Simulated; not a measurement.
# AgBr: stress in a strained cell

Aim: deform AgBr (equal xx and yy strain of +3 %) and compute stress, forces and field gradients with LAPW, PAW and all-electron datasets made for the crystal.

Program: an electronic-structure code. Level of theory: DFT LDA, scalar-relativistic. These are calculated values, not measurements.

### Step 1. The structure to begin with

Symmetry: Fm-3m, No. 225, cubic system. Conventional cell: a = 5.772 Å, b = 5.772 Å, c = 5.772 Å, α = 90.00°, β = 90.00°, γ = 90.00°. Ag (site symmetry m-3m) has 6 Br at 2.89 Å as nearest neighbours. Around Br (site symmetry m-3m) lie 6 Ag at 2.89 Å.

Coordinates:

```
CELL_PARAMETERS angstrom
0.00000 2.88605 2.88605
2.88605 0.00000 2.88605
2.88605 2.88605 0.00000
ATOMIC_POSITIONS crystal
Ag 0.50000 0.50000 0.50000
Br 0.00000 0.00000 0.00000
```

Atoms are numbered in the order of the input: Ag1, Br2.

### Step 2. The deformed structure

Space group Fm-3m before, I4/mmm after.

### Step 3. Full-potential LAPW

input.yaml

```yaml
crystal:
  lattice:
    - [0.0, 2.9726315, 2.88605]
    - [2.9726315, 0.0, 2.88605]
    - [2.9726315, 2.9726315, 0.0]
  atoms:
    - { symbol: Ag, position: [0.5, 0.5, 0.5] }
    - { symbol: Br, position: [0.0, 0.0, 0.0] }
kpoints:
  mp_grid: { grid: [7, 7, 7] }
  band_path:
    path:
      - [0.0, 0.0, 0.0]
      - [0.0, 0.5, 0.5]
      - [0.25, 0.75, 0.5]
      - [0.0, 0.5, 0.0]
      - [0.0, 0.0, 0.0]
      - [0.5, 0.5, 0.0]
      - [0.3826125, 0.6173875, 0.0]
      - [-0.3826125, 0.3826125, 0.0]
      - [0.0, 0.0, 0.0]
    npoints: 5
scf:
  occupations: { method: fermi_dirac, width: 0.03 }
hamiltonian:
  xc: lda
  pseudopotentials: { kind: all_electron, lapw: { basis_error: 0.0005 } }
output:
  forces: true
  stress: true
  eigenvalues: true
```

Launch:

```bash
dft run input.yaml --threads 1 --pin off --max-ram 3072MiB --backend cpu --events-out ev --progress --plain --runs-dir out
```

Log (excerpt; [...] marks lines left out):

```text
LAPW: plane waves up to 7.753 Å⁻¹, error target 5.0e-4 eV per atom; small_component_spin mean_spin; Br in spheres of 1.364 Å, 25 of its electrons in bands, Dirac shells []; Ag in spheres of 1.522 Å, 19 of its electrons in bands, Dirac shells []
[...]
Pseudopotentials: kind: all_electron
Pseudopotential: Ag, LAPW, valence charge 19, Koelling and Harmon's equation, gaussian nucleus
Pseudopotential: Br, LAPW, valence charge 25, Koelling and Harmon's equation, gaussian nucleus
Functional definition: SPW92
[...]
Crystal: 2 atoms, lattice volume = 51.005 Å³
Basis set: ecut = 229.03510053607386 eV, 395 PW (Γ), exchange–correlation at level 2
Bands: 27, of which v1, the nominal top of the filled ones, is band 22 counted from 1 (21 counted from 0)
Symmetry: 16 space group operations
Space group: I4/mmm (ITA 139), of the structure as read, at distance tolerance 3.7e-5 Å
k-points: 40 of 343
[...]
SCF iter   1: F=—  HF=-215360.396784 eV  |F-HF|=—  |Δ(HF+E_count)|=         —  Δρ=1.36e-2  dr2=2.08e-1  ethr=4.71e-4  ⟨swp⟩=2.5  Hψ=6899  notcnv=0
[...]
SCF iter   7: F=-215360.277081 eV  HF=-215360.277081 eV  |F-HF|=8.44e-10  |Δ(HF+E_count)|=   3.08e-8  Δρ=3.35e-6  dr2=3.72e-9  ethr=7.35e-10  ⟨swp⟩=2.0  Hψ=3121  notcnv=0
[...]
NSCF: frozen V_eff on 41 k-points
SCF converged after 7 iterations
Free energy (F): -215360.277081 eV
[...]
E sigma→0 (E₀):  -215360.277074 eV
Entropy (-TS):   -0.000013 eV (-0.007 meV/atom)
Fermi energy:    8.628872 eV
[...]
--- Forces (eV/Å), atoms counted from 1 ---
  atom   1  Ag     0.00000000    -0.00000000     0.00000000
  atom   2  Br     0.00000000     0.00000000     0.00000000
[...]
--- Stress (GPa, compression-positive) ---
       -6.517426       0.000000       0.000000
        0.000000      -6.517426       0.000000
        0.000000       0.000000      -6.534388
  P = ⅓ Tr σ = -6.5231 GPa (-65.231 kbar)
--- Band table (eV; the first three rows and the last of 40) ---
  k-point 0: bands = ["-222.2942", "-158.3142", "-158.2999", "-158.2999", "-81.3406", "-52.1681", "-52.1638", "-52.1638", "-52.1535", "-52.1531", "-44.9391", "-44.9344", "-44.9344", "-6.2986", "5.8072", "5.8072", "5.8142", "5.8331", "5.8669", "6.6348", "6.7488", "6.7488", "8.7888", [...]
[...]
```

Wall time 9.3 s (1 thread of Intel Xeon Platinum 8488C (Sapphire Rapids), shared host); peak memory 0.37 GiB.

In short: pressure -6.52 GPa; gap 0.33 eV, indirect from N to Γ.

### Step 4. PAW with frozen cores

input.yaml

```yaml
crystal:
  lattice:
    - [0.0, 2.9726315, 2.88605]
    - [2.9726315, 0.0, 2.88605]
    - [2.9726315, 2.9726315, 0.0]
  atoms:
    - { symbol: Ag, position: [0.5, 0.5, 0.5] }
    - { symbol: Br, position: [0.0, 0.0, 0.0] }
kpoints:
  mp_grid: { grid: [7, 7, 7] }
scf:
  occupations: { method: fermi_dirac, width: 0.03 }
hamiltonian:
  xc: lda
  pseudopotentials: { kind: paw }
output:
  forces: true
  stress: true
  eigenvalues: true
  efg: { contact_densities: true }
  write_density: true
  write_potential: true
  elf: true
  volumetric_format: npy
```

Launch:

```bash
dft run input.yaml --threads 1 --pin off --max-ram 3072MiB --backend cpu --events-out ev --progress --plain --runs-dir out
```

Log (excerpt; [...] marks lines left out):

```text
Ag: output.efg is read without spin–orbit coupling, which moves field gradients at and beside such atoms by some per cent and up to a factor of two; PAW files take it under magnetization.noncollinear and magnetization.spin_orbit
[...]
Pseudopotentials: kind: paw
Pseudopotential: Ag, paw, valence charge 19, recommended cutoff 420 eV (normal)
Pseudopotential: Br, paw, valence charge 7, recommended cutoff 420 eV (normal)
Functional definition: SPW92
[...]
Crystal: 2 atoms, lattice volume = 51.005 Å³
Basis set: ecut = 420 eV, 957 PW (Γ)
Bands: 17, of which v1, the nominal top of the filled ones, is band 13 counted from 1 (12 counted from 0)
Symmetry: 16 space group operations
Space group: I4/mmm (ITA 139), of the structure as read, at distance tolerance 3.7e-5 Å
k-points: 40 of 343
[...]
  atom   1  Ag     0.00000000     0.00000000     0.00000000
  atom   2  Br    -0.00000000     0.00000000     0.00000000
[...]
--- Stress (GPa, compression-positive) ---
       -6.520949       0.000000       0.000000
        0.000000      -6.520949       0.000000
        0.000000       0.000000      -6.540569
  P = ⅓ Tr σ = -6.5275 GPa (-65.275 kbar)
--- PAW observables at the nuclei: V_zz in 10²¹ V/m², potentials from the cell's mean, atoms counted from 1 ---
  atom   1  Ag V_zz =    -1.101601   η = 0.0000   by run symmetry: allowed
            electrostatic potential = -7474.852020 V   contact ρ = 944486.545469 e/Å³
  atom   2  Br V_zz =    +3.332949   η = 0.0000   by run symmetry: allowed
            electrostatic potential = -4909.004639 V   contact ρ = 291871.904261 e/Å³
--- Band table (eV; the first three rows and the last of 40) ---
  k-point 0: bands = ["-83.0956", "-46.6873", "-46.6821", "-46.6821", "-8.0296", "4.0780", "4.0780", "4.0848", "4.1040", "4.1379", "4.9045", "5.0183", "5.0183", "7.0580", "16.4818", "16.4818", "16.5766"]
[...]
```

Run time: 2.9 s. Hardware: 1 thread of Intel Xeon Platinum 8488C (Sapphire Rapids), shared host; peak memory 0.41 GiB.

Result: pressure -6.53 GPa; gap on the k mesh 0.40 eV (an odd mesh misses the zone boundary); Vzz Ag1 -1.10 (η = 0.00), Br2 3.33 (η = 0.00) (10²¹ V/m²).

The fields are shown in the conventional cell of this run's space group, carried over from its grid by interpolation.

Density in a lattice plane of the grid's cell (edges 4.20 and 5.77 Å, at 0.000 of the third edge), which holds Ag and Br.

Values in e/Å³, 12 rows by 8 columns:
```
 0.97  1.07  0.36  0.08  0.03  0.08  0.36  1.07
 0.67  0.43  0.14  0.04  0.02  0.04  0.14  0.43
 0.24  0.16  0.07  0.03  0.02  0.03  0.07  0.16
 0.75  0.38  0.10  0.03  0.02  0.03  0.10  0.38
 9.46  3.47  0.31  0.06  0.03  0.06  0.31  3.47
20.39  8.02  0.53  0.07  0.04  0.07  0.53  8.02
 9.46  3.47  0.31  0.06  0.03  0.06  0.31  3.47
 0.75  0.38  0.10  0.03  0.02  0.03  0.10  0.38
 0.24  0.16  0.07  0.03  0.02  0.03  0.07  0.16
 0.67  0.43  0.14  0.04  0.02  0.04  0.14  0.43
 0.97  1.07  0.36  0.08  0.03  0.08  0.36  1.07
 0.07  1.06  0.51  0.10  0.04  0.10  0.51  1.06
```
Columns run along the first of these edges and rows up along the second, over one cell in 8 and 12 even steps from the bottom left corner. Atoms in the plane (fractional): Ag at (0.00, 0.50), Br at (0.00, 0.00).

ELF in the same plane.

Ten even steps from ' ' (0.01) to '@' (0.87):
```
  ..**@@@@%%++::      ::++%%@@@@**..
##%%@@@@@@##==..      ..==##@@@@@@%%
@@@@@@%%##++::          ::++##%%@@@@
####**++==::..          ..::==++**##
::::::....                  ....::::
........                      ......
==----::....              ....::----
****++--::..              ..::--++**
%%##**++--....          ....--++**##
@@@@##++--....          ....--++##@@
%%##**++--....          ....--++**##
****++--::..              ..::--++**
==----::....              ....::----
........                      ......
::::::....                  ....::::
####**++==::..          ..::==++**##
@@@@@@%%##++::          ::++##%%@@@@
##%%@@@@@@##==..      ..==##@@@@@@%%
  ..**@@@@%%++::      ::++%%@@@@**..
    --%%@@%%++::      ::++%%@@%%--  
```
Columns run along the first of these edges and rows up along the second, over one cell in 18 and 20 even steps from the bottom left corner. Atoms in the plane (fractional): Ag at (0.00, 0.50), Br at (0.00, 0.00).

Both are smooth fields of the valence electrons: close to the nuclei they are not physical.

Maxima of ELF outside the ion cores: 0.88 in the shell around Br, 0.8 Å from Br.

### Step 5. Datasets made for this crystal

input.yaml, as its differences from that of step 4:

```diff
@@ -14,3 +14,3 @@
   xc: lda
-  pseudopotentials: { kind: paw }
+  pseudopotentials: { kind: all_electron, datasets: crystal }
 output:
@@ -20,5 +20 @@
   efg: { contact_densities: true }
-  write_density: true
-  write_potential: true
-  elf: true
-  volumetric_format: npy
```

Launch:

```bash
dft run input.yaml --threads 1 --pin off --max-ram 3072MiB --backend cpu --events-out ev --progress --plain --runs-dir out
```

Log (excerpt; [...] marks lines left out):

```text
[...]
Ag: output.efg is read without spin–orbit coupling, which moves field gradients at and beside such atoms by some per cent and up to a factor of two; PAW files take it under magnetization.noncollinear and magnetization.spin_orbit
[...]
Pseudopotentials: kind: all_electron
Pseudopotential: Ag, paw, valence charge 19, recommended cutoff 240 eV (normal), Koelling and Harmon's equation, gaussian nucleus
Pseudopotential: Br, paw, valence charge 7, recommended cutoff 240 eV (normal), Koelling and Harmon's equation, gaussian nucleus
Functional definition: SPW92
[...]
Crystal: 2 atoms, lattice volume = 51.005 Å³
Basis set: ecut = 240 eV, 427 PW (Γ)
Bands: 13, of which v1, the nominal top of the filled ones, is band 9 counted from 1 (8 counted from 0)
Symmetry: 16 space group operations
Space group: I4/mmm (ITA 139), of the structure as read, at distance tolerance 3.7e-5 Å
[...]
  atom   1  Ag     0.00000000     0.00000000    -0.00000000
  atom   2  Br    -0.00000000     0.00000000     0.00000000
[...]
--- Stress (GPa, compression-positive) ---
       -6.516979       0.000000       0.000000
        0.000000      -6.516979       0.000000
        0.000000      -0.000000      -6.533501
  P = ⅓ Tr σ = -6.5225 GPa (-65.225 kbar)
  It holds what live shells' own plane waves past their cutoff add
--- PAW observables at the nuclei: V_zz in 10²¹ V/m², potentials from the cell's mean, atoms counted from 1 ---
  atom   1  Ag V_zz =    -1.102654   η = 0.0000   by run symmetry: allowed
            electrostatic potential = -7470.689299 V   contact ρ = 944467.567439 e/Å³
  atom   2  Br V_zz =    +3.349175   η = 0.0000   by run symmetry: allowed
            electrostatic potential = -4905.023851 V   contact ρ = 291940.667965 e/Å³
--- Band table (eV; the first three rows and the last of 40) ---
  k-point 0: bands = ["-6.2987", "5.8074", "5.8074", "5.8141", "5.8332", "5.8671", "6.6349", "6.7487", "6.7487", "8.7888", "18.2151"]
[...]
```

Wall time 4.7 s (1 thread of Intel Xeon Platinum 8488C (Sapphire Rapids), shared host); peak memory 0.48 GiB.

In short: pressure -6.52 GPa; gap on the k mesh 0.39 eV (an odd mesh misses the zone boundary); Vzz Ag1 -1.10 (η = 0.00), Br2 3.35 (η = 0.00) (10²¹ V/m²).

### Step 6. Side by side

Stress (GPa, compression positive):

```
          method     xx     yy     zz    yz    xz    xy
            LAPW  -6.52  -6.52  -6.53  0.00  0.00  0.00
             PAW  -6.52  -6.52  -6.54  0.00  0.00  0.00
crystal datasets  -6.52  -6.52  -6.53  0.00  0.00  0.00
```

```
          method  pressure (GPa)  gap on the k mesh (eV)  Vzz Ag1 (10²¹ V/m²)  Vzz Br2 (10²¹ V/m²)  SCF cycles, all passes
            LAPW           -6.52                    0.39                    –                    –                       7
             PAW           -6.53                    0.40                -1.10                 3.33                       6
crystal datasets           -6.52                    0.39                -1.10                 3.35                       8
```

### Step 7. Summary of results

```
                                 quantity                                              value
                                 pressure  LAPW -6.52, PAW -6.53, crystal datasets -6.52 GPa
largest shear or deviatoric stress (LAPW)                                           0.01 GPa
```

**Reading.** The largest part of the stress beyond the pressure is 0.01 GPa in size, in the zz component; the atoms are carried along and not relaxed. No run of the undeformed cell stands beside it, so the pressure holds what the given cell had before the change. PAW: stress within 0.01 GPa of LAPW. Crystal datasets: stress within 0.01 GPa of LAPW.
